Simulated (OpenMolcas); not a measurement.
# Re⁴⁺ among point charges: CASSCF and CASPT2 levels and susceptibility, part 2 of 2

How does a field of 2 point charges split the states of Re⁴⁺, and what χT follows?

OpenMolcas 26.06; ANO-RCC-VDZP, DKH2, active space 3 electrons in 5 orbitals (5d), orbitals: per spin and parity. Surroundings: 2 point charges of -2.5 e arranged as a linear pair (D∞h), 2.15 Å from the ion.

**8. Outcome**

The summary covers parts 1 to 2.

| quantity | value |
| --- | --- |
| method | SS-CASPT2, IPEA 0.25, imaginary shift 0.1 (closed shells correlated: 5s 5p) |
| spin-free ground state | 4Sigma, 1-fold in its orbital part |
| first state of the same spin within the active space | 4Pi at 257 cm⁻¹ |
| lowest level | 2-fold, g = 0.07, 0.07, 1.00 |
| next level | 4035.8 cm⁻¹ |
| χT at 300 K | 0.07 cm³ K/mol |
| effective moment at 300 K | 0.75 μB |

Cost by method:

```
                                              method  time of its own steps  time with the reference
                                           A. CASSCF                   12 s                     12 s
B. SS-CASPT2, IPEA 0.25, imaginary shift 0.1, +5s 5p                  5.5 s                     17 s
```

Times are of one thread on a shared host.

What this shows: The spin-free ground state (4Sigma) comes to 86 % from free-ion F terms and keeps the highest spin of the shell. χT at 300 K is 0.07, against 1.88 cm³ K/mol for the spin alone, so spin-orbit coupling lowers it. CASPT2 does not keep the components of a term degenerate, and the means are used. The field of point charges can differ much from that of real complexes. Point charges carry no covalency, so the field is a model and not that of real ligands.

Time and hardware: of two timed runs behind this, the shorter needed 5.5 s of wall time and the longer 12 s, on one thread of Arm Neoverse V1. Launch command: `OMP_NUM_THREADS=1 MOLCAS_MEM=1689 MOLCAS_PROJECT=a pymolcas a.inp > a.log`. The machines were shared, so the times are rough.
